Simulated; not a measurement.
**W: stress in a strained cell**

W is deformed so: equal xx and yy strain of +2 %. What stress and forces result, by LAPW, PAW and all-electron datasets made for the crystal?

Program: an electronic-structure code. Level of theory: DFT LDA, scalar-relativistic. These are calculated values, not measurements.

**1. The structure to begin with**

Symmetry: Fm-3m, No. 225, cubic system. Conventional cell: a = 4.060 Å, b = 4.060 Å, c = 4.060 Å, α = 90.00°, β = 90.00°, γ = 90.00°. W (site symmetry m-3m) is surrounded by 12 W at 2.87 Å.

As a file:

```cif
data_structure
_symmetry_space_group_name_H-M 'Fm-3m'
_symmetry_Int_Tables_number 225
_cell_length_a 4.0600
_cell_length_b 4.0600
_cell_length_c 4.0600
_cell_angle_alpha 90.000
_cell_angle_beta 90.000
_cell_angle_gamma 90.000
_cell_volume 66.92
loop_
_atom_site_label
_atom_site_type_symbol
_atom_site_symmetry_multiplicity
_atom_site_Wyckoff_symbol
_atom_site_fract_x
_atom_site_fract_y
_atom_site_fract_z
_atom_site_occupancy
W1 W 4 a 0.00000 0.00000 0.00000 1
```

The file gives the conventional cell by its symmetry; the runs use the cell typed in the input.

**2. The deformed structure**

Space group Fm-3m before, I4/mmm after.

**3. Full-potential LAPW**

Contents of input.yaml:

```yaml
crystal:
  lattice:
    - [0.0, 2.0706, 2.03]
    - [2.0706, 0.0, 2.03]
    - [2.0706, 2.0706, 0.0]
  atoms:
    - { symbol: W, position: [0.0, 0.0, 0.0] }
kpoints:
  mp_grid: { grid: [14, 14, 14] }
  band_path:
    path:
      - [0.0, 0.0, 0.0]
      - [0.0, 0.5, 0.5]
      - [0.25, 0.75, 0.5]
      - [0.0, 0.5, 0.0]
      - [0.0, 0.0, 0.0]
      - [0.5, 0.5, 0.0]
      - [0.38005, 0.61995, 0.0]
      - [-0.38005, 0.38005, 0.0]
      - [0.0, 0.0, 0.0]
    npoints: 5
scf:
  occupations: { method: fermi_dirac, width: 0.05 }
hamiltonian:
  xc: lda
  pseudopotentials: { kind: all_electron, lapw: { basis_error: 0.00025 } }
output:
  forces: true
  stress: true
  eigenvalues: true
```

The run is started by

```bash
> dft run input.yaml --threads 1 --pin off --max-ram 3072MiB --backend cpu --events-out ev --progress --plain --runs-dir out
```

Output, shortened:

```text
LAPW: plane waves up to 8.682 Å⁻¹, error target 2.5e-4 eV per atom; small_component_spin mean_spin; W in spheres of 1.450 Å, 44 of its electrons in bands, Dirac shells []
[...]
Pseudopotentials: kind: all_electron
Pseudopotential: W, LAPW, valence charge 44, Koelling and Harmon's equation, gaussian nucleus
Functional definition: SPW92
[...]
Crystal: 1 atoms, lattice volume = 17.407 Å³
Basis set: ecut = 287.19812566681185 eV, 181 PW (Γ), exchange–correlation at level 2
Bands: 27, of which v1, the nominal top of the filled ones, is band 22 counted from 1 (21 counted from 0)
Symmetry: 16 space group operations
Space group: I4/mmm (ITA 139), of the structure as read, at distance tolerance 2.6e-5 Å
k-points: 244 of 2744
[...]
SCF iter   1: F=—  HF=-438947.016070 eV  |F-HF|=—  |Δ(HF+E_count)|=         —  Δρ=2.98e-2  dr2=8.37e-2  ethr=1.89e-4  ⟨swp⟩=3.0  Hψ=40635  notcnv=0
[...]
the basis was enlarged: its passes take 1.4 MiB over the memory plan, 1 of 1 planned eigensolver slots
[...]
SCF iter   9: F=-438946.782618 eV  HF=-438946.782618 eV  |F-HF|=4.19e-9  |Δ(HF+E_count)|=   3.35e-8  Δρ=1.01e-5  dr2=1.44e-8  ethr=2.90e-10  ⟨swp⟩=2.0  Hψ=19426  notcnv=0
[...]
NSCF: frozen V_eff on 41 k-points
SCF converged after 9 iterations
Free energy (F): -438946.782618 eV
[...]
E sigma→0 (E₀):  -438946.777131 eV
Entropy (-TS):   -0.010974 eV (-10.974 meV/atom)
Fermi energy:    25.478745 eV
[...]
--- Forces (eV/Å), atoms counted from 1 ---
  atom   1  W     -0.00000000     0.00000000    -0.00000000
[...]
--- Stress (GPa, compression-positive) ---
      -24.432123       0.000000       0.000000
        0.000000     -24.432123       0.000000
        0.000000       0.000000     -30.169077
  P = ⅓ Tr σ = -26.3444 GPa (-263.444 kbar)
--- Band table (eV; the first three rows and the last of 244) ---
[...]
```

It took 32 s on 1 thread of Intel Xeon Platinum 8488C (Sapphire Rapids), shared host; peak memory 0.57 GiB.

Result: pressure -26.34 GPa; no gap.

**4. PAW with frozen cores**

Contents of input.yaml:

```yaml
crystal:
  lattice:
    - [0.0, 2.0706, 2.03]
    - [2.0706, 0.0, 2.03]
    - [2.0706, 2.0706, 0.0]
  atoms:
    - { symbol: W, position: [0.0, 0.0, 0.0] }
kpoints:
  mp_grid: { grid: [14, 14, 14] }
scf:
  occupations: { method: fermi_dirac, width: 0.05 }
hamiltonian:
  xc: lda
  pseudopotentials: { kind: paw }
output:
  forces: true
  stress: true
  eigenvalues: true
  efg: { contact_densities: true }
```

The run is started by

```bash
> dft run input.yaml --threads 1 --pin off --max-ram 3072MiB --backend cpu --events-out ev --progress --plain --runs-dir out
```

Output, shortened:

```text
W: output.efg is read without spin–orbit coupling, which moves field gradients at and beside such atoms by some per cent and up to a factor of two; PAW files take it under magnetization.noncollinear and magnetization.spin_orbit
[...]
Pseudopotentials: kind: paw
Pseudopotential: W, paw, valence charge 14, recommended cutoff 420 eV (normal)
[... 1 set-up line as earlier in the session ...]
[...]
Crystal: 1 atoms, lattice volume = 17.407 Å³
Basis set: ecut = 420 eV, 331 PW (Γ)
Bands: 11, of which v1, the nominal top of the filled ones, is band 7 counted from 1 (6 counted from 0)
[... 2 set-up lines as earlier in the session ...]
k-points: 244 of 2744
[...]
SCF iter   1: F=—  HF=-10129.207403 eV  |F-HF|=—  |Δ(HF+E_count)|=         —  Δρ=6.77e-3  dr2=6.02e-3  ethr=1.77e-3  ⟨swp⟩=5.1  Hψ=14376  notcnv=0
[...]
SCF converged after 6 iterations
Free energy (F): -10129.205463 eV
[...]
E sigma→0 (E₀):  -10129.199976 eV
Entropy (-TS):   -0.010976 eV (-10.976 meV/atom)
Fermi energy:    19.525865 eV
[...]
--- Forces (eV/Å), atoms counted from 1 ---
  atom   1  W     -0.00000000     0.00000000     0.00000000
[...]
--- Stress (GPa, compression-positive) ---
      -24.536246       0.000000       0.000000
        0.000000     -24.536246      -0.000000
        0.000000       0.000000     -30.268338
  P = ⅓ Tr σ = -26.4469 GPa (-264.469 kbar)
--- PAW observables at the nuclei: V_zz in 10²¹ V/m², potentials from the cell's mean, atoms counted from 1 ---
  atom   1  W  V_zz =    +0.687463   η = 0.0000   by run symmetry: allowed
            electrostatic potential = -14818.528406 V   contact ρ = 8788756.883718 e/Å³
--- Band table (eV; the first three rows and the last of 244) ---
  k-point 0: bands = ["-54.1575", "-17.8807", "-17.8807", "-17.8626", "10.8988", "18.9392", "18.9392", "19.1717", "21.6695", "22.0167", "32.3693"]
[...]
```

It took 2.9 s on 1 thread of Intel Xeon Platinum 8488C (Sapphire Rapids), shared host; peak memory 0.42 GiB.

This run gives: pressure -26.45 GPa; no gap; Vzz W 0.69 (η = 0.00) (10²¹ V/m²).

**5. All-electron PAW on datasets made for the crystal**

input.yaml, as its differences from that of step 4:

```diff
@@ -13,3 +13,3 @@
   xc: lda
-  pseudopotentials: { kind: paw }
+  pseudopotentials: { kind: all_electron, datasets: crystal }
 output:
```

The run is started by

```bash
> dft run input.yaml --threads 1 --pin off --max-ram 3072MiB --backend cpu --events-out ev --progress --plain --runs-dir out
```

Output, shortened:

```text
[...]
W: output.efg is read without spin–orbit coupling, which moves field gradients at and beside such atoms by some per cent and up to a factor of two; PAW files take it under magnetization.noncollinear and magnetization.spin_orbit
[...]
[... 1 set-up line as earlier in the session ...]
Pseudopotential: W, paw, valence charge 28, recommended cutoff 300 eV (normal), Koelling and Harmon's equation, gaussian nucleus
[... 1 set-up line as earlier in the session ...]
[...]
Crystal: 1 atoms, lattice volume = 17.407 Å³
Basis set: ecut = 300 eV, 181 PW (Γ)
Bands: 7, of which v1, the nominal top of the filled ones, is band 3 counted from 1 (2 counted from 0)
[... 2 set-up lines as earlier in the session ...]
k-points: 244 of 2744
[...]
Fermi energy:    25.478727 eV
[...]
  The terms above E_closure are by the made datasets' own strengths, without shells solved beside the bands.
--- Forces (eV/Å), atoms counted from 1 ---
  atom   1  W      0.00000000    -0.00000000    -0.00000000
[...]
--- Stress (GPa, compression-positive) ---
      -24.430923       0.000000       0.000000
        0.000000     -24.430923       0.000000
        0.000000       0.000000     -30.167056
  P = ⅓ Tr σ = -26.3430 GPa (-263.430 kbar)
  It holds what live shells' own plane waves past their cutoff add
--- PAW observables at the nuclei: V_zz in 10²¹ V/m², potentials from the cell's mean, atoms counted from 1 ---
  atom   1  W  V_zz =    +0.639242   η = 0.0000   by run symmetry: allowed
            electrostatic potential = -14812.545629 V   contact ρ = 8784121.642390 e/Å³
--- Band table (eV; the first three rows and the last of 244) ---
  k-point 0: bands = ["16.8500", "24.8915", "24.8915", "25.1242", "27.6233"]
[...]
```

It took 8.9 s on 1 thread of Intel Xeon Platinum 8488C (Sapphire Rapids), shared host; peak memory 0.5 GiB.

Result: pressure -26.34 GPa; no gap; Vzz W 0.64 (η = 0.00) (10²¹ V/m²).

**6. Stress and forces compared**

Stress (GPa, compression positive):

```tsv
method	xx	yy	zz	yz	xz	xy
LAPW	-24.43	-24.43	-30.17	0.00	0.00	0.00
PAW	-24.54	-24.54	-30.27	0.00	0.00	0.00
crystal datasets	-24.43	-24.43	-30.17	0.00	0.00	0.00
```

| method | pressure (GPa) | Vzz W (10²¹ V/m²) | SCF cycles, all passes |
| --- | --- | --- | --- |
| LAPW | -26.34 | – | 9 |
| PAW | -26.45 | 0.69 | 6 |
| crystal datasets | -26.34 | 0.64 | 7 |

**7. Results**

| quantity | value |
| --- | --- |
| pressure | LAPW -26.34, PAW -26.45, crystal datasets -26.34 GPa |
| largest shear or deviatoric stress (LAPW) | 3.82 GPa |

What this shows: The largest part of the stress beyond the pressure is 3.82 GPa in size, in the zz component. No run of the undeformed cell stands beside it, so the pressure holds what the given cell had before the change. PAW: stress within 0.10 GPa of LAPW. Crystal datasets: stress within 0.01 GPa of LAPW. Spin-orbit coupling is left out, though the cell holds W; in elements this heavy it can shift bands and gaps by tenths of an eV.
